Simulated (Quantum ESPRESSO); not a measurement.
The system is ZrB.

```
Zr B
1.0
     0.00000    2.32500    2.32500
     2.32500    0.00000    2.32500
     2.32500    2.32500    0.00000
Zr B
1 1
Direct
  0.00000 0.00000 0.00000
  0.50000 0.50000 0.50000
```

Base run:

- Program: Quantum ESPRESSO 7.5
- Functional: PBEsol
- Potentials or basis: GBRV 1.5 PBEsol
- Cutoff: 612 eV
- Density cutoff: 4898 eV
- k mesh: 10 × 10 × 10
- Occupations: fermi-dirac, width 0.05 eV
- Spin: no spin polarisation
- Hubbard terms: Zr d U = 3 eV

Its results: band gap on the k mesh none (metal or under the smearing width); pressure 34.4 GPa.

Q: The run is repeated on the same cell with these changes: hubbard terms from Zr d U = 3 eV to Zr d U = 4 eV. What comes out?

A: Band gap on the k mesh none (metal or under the smearing width); pressure 36.5 GPa.

Caveats: the pressure on the cell as given is tens of GPa; U without spin polarisation on a metal has little footing; the U is typed as a test and isn't derived for this compound.

Of two timed runs behind this (PBEsol+U single point; inputs of 2 atoms), the shorter took 8.7 s of wall time and the longer 9.7 s, on 2 MPI ranks of Intel Xeon Platinum 8375C (Ice Lake). Launch command: `OMP_NUM_THREADS=1 mpirun -n 2 pw.x -nk 2 -in pw.in > pw.out`. The hosts were shared, so the times are rough.
